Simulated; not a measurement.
Crystal: LiCuAuO2.

```
Au Cu O Li
1.0
     1.63720    0.94524    6.41882
    -1.63720    0.94524    6.41882
     0.00000   -1.89048    6.41882
Au Cu O Li
1 1 2 1
Direct
  0.99179 0.99179 0.99179
  0.51580 0.51580 0.51580
  0.10092 0.10092 0.10092
  0.88422 0.88422 0.88422
  0.75726 0.75726 0.75726
```

The cell comes from a database or a generator and needn't be the stable form of this composition.

| Property | Result |
| --- | --- |
| Program | unnamed code |
| Task | relaxation of cell and atoms |
| Functional | PBE |
| Dispersion | D3(BJ)-ATM |
| Potentials or basis | built-in PAW |
| Cutoff | 420 eV (not typed: the program's choice for these potentials) |
| k mesh | 9 × 9 × 9 |
| Occupations | fermi-dirac, width 0.05 eV |
| Spin | no spin polarisation |

At the start: volume 11.92 Å³/atom.

Q: Where does the relaxation end?

A: It ends after 10 steps and the volume is 11.60 Å³/atom (-2.7 %); space group R3m (No. 160, to 0.05 Å).

Step by step:
| step | energy change (eV) | largest force (eV/Å) | volume (Å³) |
| --- | --- | --- | --- |
| 1 | 0.0000 | 0.3345 | 59.60 |
| 2 | -0.0348 | 0.1766 | 58.23 |
| 3 | -0.0445 | 0.1405 | 57.47 |
| 4 | -0.0495 | 0.0466 | 57.62 |
| 5 | -0.0507 | 0.0276 | 57.82 |
| 6 | -0.0510 | 0.0237 | 58.05 |
| 7 | -0.0509 | 0.0020 | 58.08 |
| 8 | -0.0469 | 0.0020 | 58.08 |
| 9 | -0.0471 | 0.0048 | 58.01 |
| 10 | -0.0469 | 0.0048 | 58.01 |

Final structure:
```
Au Cu O Li
1.0
     1.62452    0.93792    6.34560
    -1.62452    0.93792    6.34560
     0.00000   -1.87583    6.34560
Au Cu O Li
1 1 2 1
Direct
  0.99035 0.99035 0.99035
  0.52018 0.52018 0.52018
  0.09747 0.09747 0.09747
  0.88211 0.88211 0.88211
  0.75989 0.75989 0.75989
```

Caveat: the plane-wave basis is chosen anew once the cell has moved, so the energies of steps on either side of that aren't comparable; the pressure holds a Pulay correction of +0.5 GPa for the finite cutoff; an odd number of electrons without spin polarisation forces a metal; a magnetic or distorted state may lie lower; the run has no spin polarisation; pairwise dispersion overbinds metals, which lowers pressure and volume.

Run time: the run behind this (5 atoms in its input) took 97 s (wall time) on 2 threads of AMD EPYC 7R43 (Zen 3), with a peak memory of 0.47 GiB. The command was `dft run input.yaml --threads 2 --pin off --max-ram 5632MiB --backend cpu --events-out ev --progress --plain --runs-dir out`. The host was shared, and the program was a development build.
